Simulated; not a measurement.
# NaBI: what a guessed cell relaxes into, part 2 of 3

Aim: relax a trial structure of NaBI and see where it ends.

DFT PBE, scalar-relativistic, plane waves, PAW. The steps go on from the part before.

### 3 A loose first relaxation

File input.yaml:

```yaml
crystal:
  lattice:
    - [4.33557638, 0.0, 0.0]
    - [0.0, 4.33557638, 0.0]
    - [0.0, 0.0, 7.3772239]
  atoms:
    - { symbol: Na, position: [0.0, 0.5, 0.83067256] }
    - { symbol: Na, position: [0.5, 0.0, 0.16932744] }
    - { symbol: B, position: [0.5, 0.5, 0.0] }
    - { symbol: B, position: [0.0, 0.0, 0.0] }
    - { symbol: I, position: [0.5, 0.0, 0.6508261] }
    - { symbol: I, position: [0.0, 0.5, 0.3491739] }
basis:
  ecutwfc: 420
kpoints:
  mp_grid: { grid: [4, 4, 4] }
hamiltonian:
  xc: pbe
scf:
  occupations: { method: gaussian, width: 0.1 }
  lower_state_search: "off"
output:
  forces: true
  stress: true
  eigenvalues: true
relax:
  adjacent_minimum: "off"
  f_tol: 0.04
  max_steps: 70
  cell: { stress_tol: 0.4 }
```

Launch:

```bash
$ dft run input.yaml --threads 1 --pin off --max-ram 2048MiB --backend cpu --events-out ev --progress --plain --runs-dir out
```

Log:

```text
Warning: RAYON_NUM_THREADS=1 ignored (pool sized by the plan → 1); use --threads N
Engine: dft, aarch64-unknown-linux-gnu
Pseudopotentials: kind: paw
Pseudopotential: Na, paw, valence charge 9, recommended cutoff 420 eV (normal), Na.paw
Pseudopotential: B, paw, valence charge 3, recommended cutoff 420 eV (normal), B.paw
Pseudopotential: I, paw, valence charge 17, recommended cutoff 420 eV (normal), I.paw
Functional definition: PBE
  parameter kappa = 0.804
  parameter beta = 0.06672455060314922
  exchange = pbe_x(kappa = kappa, mu = beta*pi^2/3)
  correlation = pbe_c(beta = beta)
Crystal: 6 atoms, lattice volume = 138.671 Å³
Basis set: ecut = 420 eV, 2705 PW (Γ), exchange–correlation on 60×60×100 points (8 copies of the dense FFT grid, shifted against one another)
Bands: 35, of which v1, the nominal top of the filled ones, is band 29 counted from 1 (28 counted from 0)
Symmetry: 16 space group operations
Space group: P4/nmm (ITA 129), of the structure as read, at distance tolerance 5.2e-5 Å
k-points: 18 of 64
Non-local potential: Na, projectors of the file, l = 0: 3, l = 1: 2, l = 2: 1
Non-local potential: B, projectors of the file, l = 0: 2, l = 1: 2, l = 2: 1
Non-local potential: I, projectors of the file, l = 0: 2, l = 1: 2, l = 2: 2, l = 3: 2
PAW form: soft (Blöchl's): semilocal exchange-correlation on the pseudo side does not see the compensation charge
PAW one-centre angular grid: Na, 110 points (default); XC on 64 Gauss nodes
PAW one-centre angular grid: B, 110 points (default); XC on 64 Gauss nodes
PAW one-centre angular grid: I, 590 points (default); XC on 64 Gauss nodes
Initial density: superposition of atomic densities (neutral atoms: chi_scale 0, normalization atom), corrected by the library's trained network
Initial wavefunctions: pseudopotential atomic-orbital guess
Functional: x = pbe(κ = 0.804, μ = 0.2195149727645171), c = pbe(β = 0.06672455060314922)
SCF iter   1: F=—  HF=-18304.601694 eV  |F-HF|=—  |Δ(HF+E_count)|=         —  Δρ=7.93e-3  dr2=3.97e-1  ethr=1.77e-3  ⟨swp⟩=7.2  Hψ=2579  notcnv=0
preconditioner: auto → Kerker (q_TF=auto, 2.359 Å⁻¹)  [metal: Δε(μ)=0.066 eV  Ē_g=6.970 eV  σ=0.100 eV  W_gap=0.34  n_scr=36 (ndim 8)  ℏωp=14.8 eV  f_vac=0.000  D(μ)=2.62/eV (n_scr^D=16)]
SCF iter   2: F=—  HF=-18304.556076 eV  |F-HF|=—  |Δ(HF+E_count)|=   4.56e-2  Δρ=4.74e-3  dr2=1.35e-1  ethr=6.85e-4  ⟨swp⟩=1.3  Hψ=780  notcnv=0
SCF iter   3: F=—  HF=-18304.532627 eV  |F-HF|=—  |Δ(HF+E_count)|=   2.34e-2  Δρ=1.49e-3  dr2=9.45e-3  ethr=2.33e-4  ⟨swp⟩=1.2  Hψ=619  notcnv=0
SCF iter   4: F=—  HF=-18304.530664 eV  |F-HF|=—  |Δ(HF+E_count)|=   1.96e-3  Δρ=5.90e-4  dr2=1.43e-3  ethr=1.63e-5  ⟨swp⟩=2.0  Hψ=845  notcnv=0
SCF iter   5: F=—  HF=-18304.530436 eV  |F-HF|=—  |Δ(HF+E_count)|=   2.28e-4  Δρ=2.57e-4  dr2=3.04e-4  ethr=2.47e-6  ⟨swp⟩=2.0  Hψ=890  notcnv=0
SCF iter   6: F=—  HF=-18304.530470 eV  |F-HF|=—  |Δ(HF+E_count)|=   3.40e-5  Δρ=1.02e-4  dr2=1.94e-5  ethr=5.23e-7  ⟨swp⟩=2.0  Hψ=751  notcnv=0
SCF iter   7: F=—  HF=-18304.530378 eV  |F-HF|=—  |Δ(HF+E_count)|=   9.20e-5  Δρ=3.88e-5  dr2=2.18e-6  ethr=3.35e-8  ⟨swp⟩=2.0  Hψ=1132  notcnv=0
SCF iter   8: F=—  HF=-18304.530379 eV  |F-HF|=—  |Δ(HF+E_count)|=   4.68e-7  Δρ=1.42e-5  dr2=8.63e-7  ethr=3.77e-9  ⟨swp⟩=2.1  Hψ=1132  notcnv=0
SCF iter   9: F=-18304.530379 eV  HF=-18304.530379 eV  |F-HF|=2.48e-8  |Δ(HF+E_count)|=   2.13e-8  Δρ=3.91e-6  dr2=5.05e-8  ethr=1.72e-10  ⟨swp⟩=8.9  Hψ=3044  notcnv=0
SCF 1 converged in 9 iterations: F = -18304.530379 eV  dr2 = 5.05e-8
relax step   1: F+E_penalty+E_count = -18304.53037865 eV  Δ(F+E_penalty+E_count) = +0.000e0 eV  max|allowed force component| = 1.302e0 eV/Å  Δτ_max = 0.0000 Å  P = +2.317 GPa  Ω = 138.671 Å³  (9 SCF iters, dr2 threshold 1.00e-7 eV, accepted)
Crystal: 6 atoms, lattice volume = 142.064 Å³
Basis set: ecut = 420 eV, 2753 PW (Γ), exchange–correlation on 60×60×100 points (8 copies of the dense FFT grid, shifted against one another)
Initial density: handed on by an earlier stage of this run
Initial wavefunctions: those handed on with the density
SCF iter   1: F=—  HF=-18305.584958 eV  |F-HF|=—  |Δ(HF+E_count)|=         —  Δρ=2.06e-2  dr2=1.99e0  ethr=3.10e-3  ⟨swp⟩=6.8  Hψ=2782  notcnv=0
preconditioner: auto → Kerker (q_TF=auto, 2.350 Å⁻¹)  [metal: Δε(μ)=0.092 eV  Ē_g=7.291 eV  σ=0.100 eV  W_gap=0.44  n_scr=36 (ndim 8)  ℏωp=14.6 eV  f_vac=0.000  D(μ)=1.80/eV (n_scr^D=6)]
SCF iter   2: F=—  HF=-18305.333526 eV  |F-HF|=—  |Δ(HF+E_count)|=   2.51e-1  Δρ=1.20e-2  dr2=9.46e-1  ethr=3.10e-3  ⟨swp⟩=1.9  Hψ=805  notcnv=0  defer=8
SCF iter   3: F=—  HF=-18305.129470 eV  |F-HF|=—  |Δ(HF+E_count)|=   2.04e-1  Δρ=3.40e-3  dr2=4.65e-2  ethr=1.63e-3  ⟨swp⟩=2.8  Hψ=807  notcnv=0  defer=14
SCF iter   4: F=—  HF=-18305.124622 eV  |F-HF|=—  |Δ(HF+E_count)|=   4.85e-3  Δρ=1.49e-3  dr2=1.83e-2  ethr=8.01e-5  ⟨swp⟩=2.6  Hψ=1040  notcnv=0  defer=16
SCF iter   5: F=—  HF=-18305.122116 eV  |F-HF|=—  |Δ(HF+E_count)|=   2.51e-3  Δρ=5.64e-4  dr2=1.25e-3  ethr=3.16e-5  ⟨swp⟩=2.5  Hψ=859  notcnv=0  defer=16
SCF iter   6: F=—  HF=-18305.122566 eV  |F-HF|=—  |Δ(HF+E_count)|=   4.50e-4  Δρ=2.26e-4  dr2=8.14e-5  ethr=2.15e-6  ⟨swp⟩=2.0  Hψ=847  notcnv=0  defer=16
SCF iter   7: F=—  HF=-18305.122604 eV  |F-HF|=—  |Δ(HF+E_count)|=   3.81e-5  Δρ=7.61e-5  dr2=9.38e-6  ethr=1.40e-7  ⟨swp⟩=2.0  Hψ=1130  notcnv=0  defer=16
SCF iter   8: F=—  HF=-18305.122615 eV  |F-HF|=—  |Δ(HF+E_count)|=   1.12e-5  Δρ=2.30e-5  dr2=1.44e-6  ethr=1.62e-8  ⟨swp⟩=2.0  Hψ=917  notcnv=0  defer=16
SCF iter   9: F=-18305.122616 eV  HF=-18305.122616 eV  |F-HF|=4.79e-8  |Δ(HF+E_count)|=   5.10e-7  Δρ=7.90e-6  dr2=1.45e-7  ethr=1.03e-9  ⟨swp⟩=11.7  Hψ=2693  notcnv=0
SCF 2 converged in 9 iterations: F = -18305.122616 eV  dr2 = 1.45e-7
relax step   2: F+E_penalty+E_count = -18305.12261586 eV  Δ(F+E_penalty+E_count) = -5.922e-1 eV  max|allowed force component| = 8.461e-1 eV/Å  Δτ_max = 0.1960 Å  P = +1.145 GPa  Ω = 142.064 Å³  energy of the carried Pulay correction = -6.001e-4 eV  (9 SCF iters, dr2 threshold 6.00e-7 eV, accepted)
Crystal: 6 atoms, lattice volume = 143.296 Å³
Basis set: ecut = 420 eV, 2785 PW (Γ), exchange–correlation on 60×60×100 points (8 copies of the dense FFT grid, shifted against one another)
iter 1 solved again at ethr=2.11e-3 eV; its pass at ethr=3.10e-3 eV (dr2=1.22e0 eV) is discarded
SCF iter   1: F=—  HF=-18305.834973 eV  |F-HF|=—  |Δ(HF+E_count)|=         —  Δρ=1.89e-2  dr2=1.24e0  ethr=2.11e-3  ⟨swp⟩=1.0  Hψ=3122  notcnv=0
preconditioner: auto → Resta (q_TF=auto, 2.347 Å⁻¹)  ε∞=4.9  [insulator: Δε(μ)=0.105 eV  Ē_g=7.352 eV  σ=0.100 eV  W_gap=0.52  n_scr=36 (ndim 8)  ℏωp=14.5 eV  f_vac=0.000  D(μ)=1.82/eV (n_scr^D=6)  ε∞_Penn≈4.9]
SCF iter   2: F=—  HF=-18305.572794 eV  |F-HF|=—  |Δ(HF+E_count)|=   2.62e-1  Δρ=9.17e-3  dr2=1.79e-1  ethr=2.11e-3  ⟨swp⟩=2.7  Hψ=782  notcnv=0
preconditioner: auto → Kerker (q_TF=auto, 2.347 Å⁻¹)  [metal: Δε(μ)=0.073 eV  Ē_g=7.095 eV  σ=0.100 eV  W_gap=0.37  n_scr=36 (ndim 8)  ℏωp=14.5 eV  f_vac=0.000  D(μ)=1.95/eV (n_scr^D=6)]
SCF iter   3: F=—  HF=-18305.525129 eV  |F-HF|=—  |Δ(HF+E_count)|=   4.77e-2  Δρ=2.74e-3  dr2=1.50e-2  ethr=3.08e-4  ⟨swp⟩=2.1  Hψ=1076  notcnv=0  defer=16
SCF iter   4: F=—  HF=-18305.520779 eV  |F-HF|=—  |Δ(HF+E_count)|=   4.35e-3  Δρ=6.91e-4  dr2=2.71e-3  ethr=2.59e-5  ⟨swp⟩=2.0  Hψ=918  notcnv=0  defer=16
SCF iter   5: F=—  HF=-18305.520206 eV  |F-HF|=—  |Δ(HF+E_count)|=   5.73e-4  Δρ=2.88e-4  dr2=2.25e-4  ethr=4.67e-6  ⟨swp⟩=2.4  Hψ=806  notcnv=0  defer=16
SCF iter   6: F=—  HF=-18305.520312 eV  |F-HF|=—  |Δ(HF+E_count)|=   1.07e-4  Δρ=1.31e-4  dr2=3.70e-5  ethr=3.88e-7  ⟨swp⟩=2.0  Hψ=988  notcnv=0  defer=16
SCF iter   7: F=—  HF=-18305.520312 eV  |F-HF|=—  |Δ(HF+E_count)|=   7.57e-7  Δρ=3.74e-5  dr2=2.46e-6  ethr=6.37e-8  ⟨swp⟩=2.0  Hψ=1134  notcnv=0  defer=16
SCF iter   8: F=-18305.520313 eV  HF=-18305.520313 eV  |F-HF|=5.69e-8  |Δ(HF+E_count)|=   9.22e-7  Δρ=1.32e-5  dr2=4.50e-7  ethr=1.03e-9  ⟨swp⟩=11.2  Hψ=2748  notcnv=0
SCF 3 converged in 8 iterations: F = -18305.520313 eV  dr2 = 4.50e-7
relax step   3: F+E_penalty+E_count = -18305.52031251 eV  Δ(F+E_penalty+E_count) = -3.977e-1 eV  max|allowed force component| = 4.588e-1 eV/Å  Δτ_max = 0.1961 Å  P = +0.392 GPa  Ω = 143.296 Å³  energy of the carried Pulay correction = -8.144e-4 eV  (8 SCF iters, dr2 threshold 6.00e-7 eV, accepted)
[... from here on, the SCF cycles and remarks between the steps are left out ...]
relax step   4: F+E_penalty+E_count = -18305.78410245 eV  Δ(F+E_penalty+E_count) = -2.638e-1 eV  max|allowed force component| = 1.184e-1 eV/Å  Δτ_max = 0.1651 Å  P = +0.518 GPa  Ω = 142.528 Å³  energy of the carried Pulay correction = -6.810e-4 eV  (9 SCF iters, dr2 threshold 6.00e-7 eV, accepted)
relax step   5: F+E_penalty+E_count = -18305.86794883 eV  Δ(F+E_penalty+E_count) = -8.385e-2 eV  max|allowed force component| = 5.068e-2 eV/Å  Δτ_max = 0.0729 Å  P = +0.249 GPa  Ω = 145.011 Å³  energy of the carried Pulay correction = -1.110e-3 eV  (7 SCF iters, dr2 threshold 6.00e-7 eV, accepted)
relax step   6: F+E_penalty+E_count = -18305.89059790 eV  Δ(F+E_penalty+E_count) = -2.265e-2 eV  max|allowed force component| = 1.960e-2 eV/Å  Δτ_max = 0.1005 Å  P = -0.359 GPa  Ω = 148.488 Å³  energy of the carried Pulay correction = -1.697e-3 eV  (7 SCF iters, dr2 threshold 6.00e-7 eV, accepted)
relax step   7: F+E_penalty+E_count = -18305.89388145 eV  Δ(F+E_penalty+E_count) = -3.284e-3 eV  max|allowed force component| = 1.029e-2 eV/Å  Δτ_max = 0.0256 Å  P = +0.137 GPa  Ω = 145.420 Å³  energy of the carried Pulay correction = -1.180e-3 eV  (6 SCF iters, dr2 threshold 4.54e-7 eV, accepted)
relax step   8: F+E_penalty+E_count = -18305.92179298 eV  Δ(F+E_penalty+E_count) = -2.791e-2 eV  max|allowed force component| = 1.021e-2 eV/Å  Δτ_max = 0.0000 Å  P = +0.460 GPa  Ω = 145.420 Å³  stress off target by 9.93e-1 GPa  SCF on the basis re-selected at this cell (its energy is not comparable with the rows above)  (6 SCF iters)
relax step   9: F+E_penalty+E_count = -18305.93851876 eV  Δ(F+E_penalty+E_count) = -1.673e-2 eV  max|allowed force component| = 1.260e-2 eV/Å  Δτ_max = 0.0362 Å  P = +0.284 GPa  Ω = 148.224 Å³  energy of the carried Pulay correction = -4.108e-4 eV  (6 SCF iters, dr2 threshold 6.00e-7 eV, accepted)
relax step  10: F+E_penalty+E_count = -18305.94656319 eV  Δ(F+E_penalty+E_count) = -8.044e-3 eV  max|allowed force component| = 4.939e-2 eV/Å  Δτ_max = 0.0611 Å  P = -0.032 GPa  Ω = 151.929 Å³  energy of the carried Pulay correction = -1.055e-3 eV  (7 SCF iters, dr2 threshold 6.00e-7 eV, accepted)
relax step  11: F+E_penalty+E_count = -18305.94772908 eV  Δ(F+E_penalty+E_count) = -1.166e-3 eV  max|allowed force component| = 3.752e-2 eV/Å  Δτ_max = 0.0713 Å  P = +0.137 GPa  Ω = 154.774 Å³  energy of the carried Pulay correction = -1.671e-3 eV  (6 SCF iters, dr2 threshold 1.52e-7 eV, accepted)
Basis set: ecut = 420 eV, 3023 PW (Γ), exchange–correlation on 54×54×128 points (8 copies of the dense FFT grid, shifted against one another)
iter 1 solved again at ethr=5.52e-7 eV; its pass at ethr=3.10e-3 eV (dr2=3.20e-4 eV) is discarded
SCF iter   1: F=—  HF=-18305.924234 eV  |F-HF|=—  |Δ(HF+E_count)|=         —  Δρ=8.75e-4  dr2=4.11e-5  ethr=5.52e-7  ⟨swp⟩=3.1  Hψ=4190  notcnv=0
preconditioner: auto → LDOS  [insulator: Δε(μ)=0.115 eV  Ē_g=7.220 eV  σ=0.100 eV  W_gap=0.51  n_scr=38 (ndim 8)  ℏωp=14.0 eV  f_vac=0.078  D(μ)=0.53/eV (n_scr^D=2)  ε∞_Penn≈4.8  β→1.0]
SCF iter   2: F=—  HF=-18305.949781 eV  |F-HF|=—  |Δ(HF+E_count)|=   2.55e-2  Δρ=7.50e-5  dr2=6.49e-5  ethr=7.09e-8  ⟨swp⟩=2.9  Hψ=984  notcnv=0
SCF iter   3: F=—  HF=-18305.949773 eV  |F-HF|=—  |Δ(HF+E_count)|=   8.85e-6  Δρ=5.21e-5  dr2=1.38e-5  ethr=7.09e-8  ⟨swp⟩=2.0  Hψ=1120  notcnv=0
SCF iter   4: F=—  HF=-18305.949770 eV  |F-HF|=—  |Δ(HF+E_count)|=   2.05e-6  Δρ=1.09e-5  dr2=1.86e-7  ethr=2.37e-8  ⟨swp⟩=2.0  Hψ=1116  notcnv=0
SCF iter   5: F=—  HF=-18305.949769 eV  |F-HF|=—  |Δ(HF+E_count)|=   1.40e-6  Δρ=2.55e-6  dr2=1.91e-8  ethr=3.21e-10  ⟨swp⟩=2.0  Hψ=1120  notcnv=0
SCF iter   6: F=-18305.949769 eV  HF=-18305.949769 eV  |F-HF|=8.99e-10  |Δ(HF+E_count)|=   2.98e-8  Δρ=7.27e-7  dr2=1.59e-9  ethr=6.62e-12  ⟨swp⟩=6.7  Hψ=2690  notcnv=0
SCF 12 converged in 6 iterations: F = -18305.949769 eV  dr2 = 1.59e-9
relax step  12: F+E_penalty+E_count = -18305.94976910 eV  Δ(F+E_penalty+E_count) = -2.040e-3 eV  max|allowed force component| = 3.739e-2 eV/Å  Δτ_max = 0.0000 Å  P = +0.138 GPa  Ω = 154.774 Å³  stress off target by 1.59e-1 GPa  SCF on the basis re-selected at this cell (its energy is not comparable with the rows above)  (6 SCF iters)
basis re-selected at this cell: Δ(F+E_penalty+E_count) = -2.040e-3 eV, ΔP = +0.001 GPa vs the last step (what re-selecting the basis moved, of the pressure what is left beyond the Pulay correction that the steps carried, after the strain that the cell walked since its last selection, with what the two solves' SCF thresholds leave and, on support functions, any second-order correction that the steps lacked; it is no measure of the basis error at this ecutwfc). The dense FFT grid was sized anew with the basis: this SCF ran on 27×27×64 points, the steps before it on 30×30×60, so part of this shift can come from that change (see relax.cell in the input reference). This SCF's stress stands 1.59e-1 GPa from its target on what of the cell is left free (relax.cell.stress_tol is 4.00e-1 GPa) and its largest allowed force component is 3.74e-2 eV/Å (relax.f_tol is 4.00e-2 eV/Å): within both
SCF converged after 6 iterations
Free energy (F): -18305.949769 eV
Harris-Foulkes:  -18305.949769 eV  (|F-HF|=8.99e-10)
Internal energy: -18305.947061 eV  (E = F + TS)
E sigma→0 (E₀):  -18305.948415 eV
Entropy (-TS):   -0.002708 eV (-0.451 meV/atom)
Fermi energy:    4.744869 eV
--- Per-component energies (eV) ---
  E_band       = -1209.783442
  E_kinetic    = 685.927421
  E_local      = -7082.555923  (includes V_loc(G=0)·N_el)
  E_nonlocal   = 81.585069
  E_hartree    = 3222.404471
  E_xc         = -389.243713
  E_vxc        = -421.625236  (∫ρ·V_xc dr)
  E_paw        = -10315.629142  (= ΣΔE_a)
  E_vpaw       = -917.922644  (= ΣTr[D̂ρ^β])
  E_aug_tail   = -0.000055  (compensation charges beyond the density's cutoff)
  E_ewald      = -4508.435189
  E_smearing   = -0.002708  (= −TS)
  E_closure    = -0.000000  (closes the sum)
  Σ components = -18305.949769   (vs F -18305.949769, Δ=0.00e0)
--- Forces (eV/Å), atoms counted from 1 ---
  atom   1  Na    -0.00000000    -0.00000000     0.02373338
  atom   2  Na     0.00000000     0.00000000    -0.02373338
  atom   3  B      0.00000000    -0.00000000    -0.00000000
  atom   4  B     -0.00000000     0.00000000     0.00000000
  atom   5  I      0.00000000     0.00000000    -0.03738872
  atom   6  I     -0.00000000    -0.00000000     0.03738872
  max |Σ_I F_I| component: 2.78e-17 eV/Å
--- Stress (GPa, compression-positive) ---
        0.158884      -0.000000       0.000000
       -0.000000       0.158884       0.000000
        0.000000       0.000000       0.095093
  P = ⅓ Tr σ = 0.1376 GPa (1.376 kbar)
--- Band table (eV; the first three rows and the last of 18) ---
  k-point 0: bands = ["-46.8414", "-46.8414", "-39.9560", "-39.9560", "-39.9459", "-39.9459", "-39.9459", "-39.9459", "-39.9268", "-39.9268", "-39.9215", "-39.9215", "-18.7705", "-18.7695", "-18.7695", "-18.7692", "-18.7692", "-18.7690", "-8.0061", "-7.8598", "-2.7660", "1.6478", "2.1749", "2.3109", "3.0472", "3.0472", "3.3485", "3.3485", "4.6071", "4.6071", "5.4343", "6.5416", "8.8065", "9.0515", "9.1192"]
  k-point 1: bands = ["-46.8414", "-46.8414", "-39.9560", "-39.9560", "-39.9459", "-39.9459", "-39.9459", "-39.9459", "-39.9268", "-39.9268", "-39.9215", "-39.9215", "-18.7705", "-18.7695", "-18.7695", "-18.7692", "-18.7692", "-18.7690", "-7.9952", "-7.8720", "-2.7507", "1.2869", "2.3109", "2.7107", "3.0846", "3.0846", "3.2958", "3.2958", "4.6277", "4.6277", "5.1286", "6.5371", "8.8939", "9.1183", "9.1183"]
  k-point 2: bands = ["-46.8414", "-46.8414", "-39.9560", "-39.9560", "-39.9459", "-39.9459", "-39.9459", "-39.9459", "-39.9268", "-39.9268", "-39.9215", "-39.9215", "-18.7704", "-18.7695", "-18.7695", "-18.7693", "-18.7693", "-18.7691", "-7.9815", "-7.8869", "-2.7351", "1.0879", "2.3110", "3.1602", "3.1774", "3.1774", "3.1883", "3.1883", "4.6476", "4.6476", "4.7601", "6.5326", "8.9641", "9.1176", "9.1176"]
  k-point 17: bands = ["-46.8409", "-46.8409", "-39.9553", "-39.9553", "-39.9462", "-39.9462", "-39.9461", "-39.9461", "-39.9272", "-39.9272", "-39.9195", "-39.9195", "-18.7806", "-18.7806", "-18.7802", "-18.7802", "-18.7665", "-18.7665", "-7.3241", "-7.3241", "-0.3654", "-0.3654", "1.1717", "1.1717", "1.9102", "1.9102", "1.9646", "1.9646", "3.6587", "3.6587", "5.5237", "5.5237", "8.3805", "8.3805", "9.9735"]
--- Relaxed structure (10 steps of the walk, 10 accepted, 2 SCFs on fresh bases) ---
  F+E_penalty+E_count = -18305.94976910 eV   max|allowed force component| = 3.739e-2 eV/Å   (the final SCF, on the basis selected at the relaxed cell)
  cell:  # Å, volume = 154.7744 Å³
    - [4.0241225981037525, -1.7064771315316527e-33, -6.009215063899058e-33]
    - [-2.0291197797385237e-33, 4.0241225981037525, -6.515869106365322e-34]
    - [-9.676035326239932e-33, -1.1087113012814663e-33, 9.557772714324313]
  atoms:
    - { symbol: Na, position: [3.0870653840375596e-33, 0.5, 0.7782516366228424] }
    - { symbol: Na, position: [0.5, -1.9469129579455554e-34, 0.22174836337715742] }
    - { symbol: B, position: [0.5, 0.5, -1.9595486272923516e-19] }
    - { symbol: B, position: [-3.4095846827846266e-33, 8.849604354297979e-35, -1.9595486272923622e-19] }
    - { symbol: I, position: [0.5, 1.0793046879163414e-34, 0.6925498088043647] }
    - { symbol: I, position: [3.5861734503826883e-35, 0.5, 0.30745019119563494] }
```

It took 82 s on 1 thread of Arm Neoverse V1, shared host; peak memory 0.41 GiB.

The steps of the relaxation:

| step | E - E(step 1) (eV/cell) | largest force component (eV/Å) | pressure (GPa) | volume (Å³) |
| --- | --- | --- | --- | --- |
| 1 | 0.0000 | 1.3025 | 2.32 | 138.67 |
| 2 | -0.5922 | 0.8461 | 1.14 | 142.06 |
| 3 | -0.9899 | 0.4588 | 0.39 | 143.30 |
| 4 | -1.2537 | 0.1184 | 0.52 | 142.53 |
| 5 | -1.3376 | 0.0507 | 0.25 | 145.01 |
| 6 | -1.3602 | 0.0196 | -0.36 | 148.49 |
| 7 | -1.3635 | 0.0103 | 0.14 | 145.42 |
| 8 | -1.3914 | 0.0102 | 0.46 | 145.42 |
| 9 | -1.4081 | 0.0126 | 0.28 | 148.22 |
| 10 | -1.4162 | 0.0494 | -0.03 | 151.93 |
| 11 | -1.4173 | 0.0375 | 0.14 | 154.77 |
| 12 | -1.4194 | 0.0374 | 0.14 | 154.77 |

Step 1 is the start. Steps 8, 12 each repeat the geometry before them on a plane-wave basis chosen anew, so the energy can jump there without any move.

|  | before | after | change |
| --- | --- | --- | --- |
| a (Å) | 4.336 | 4.024 | -7.2 % |
| b (Å) | 4.336 | 4.024 | -7.2 % |
| c (Å) | 7.377 | 9.558 | +29.6 % |
| volume (Å³/atom) | 23.11 | 25.80 | +11.6 % |
| shortest distance (Å) | 2.502 | 2.845 | +13.7 % |
| space group (0.01 Å) | P4/nmm | P4/nmm | same |

The run keeps the 16 symmetry operations of the start, so it could not have lowered the symmetry.

[end of part 2 of 3]
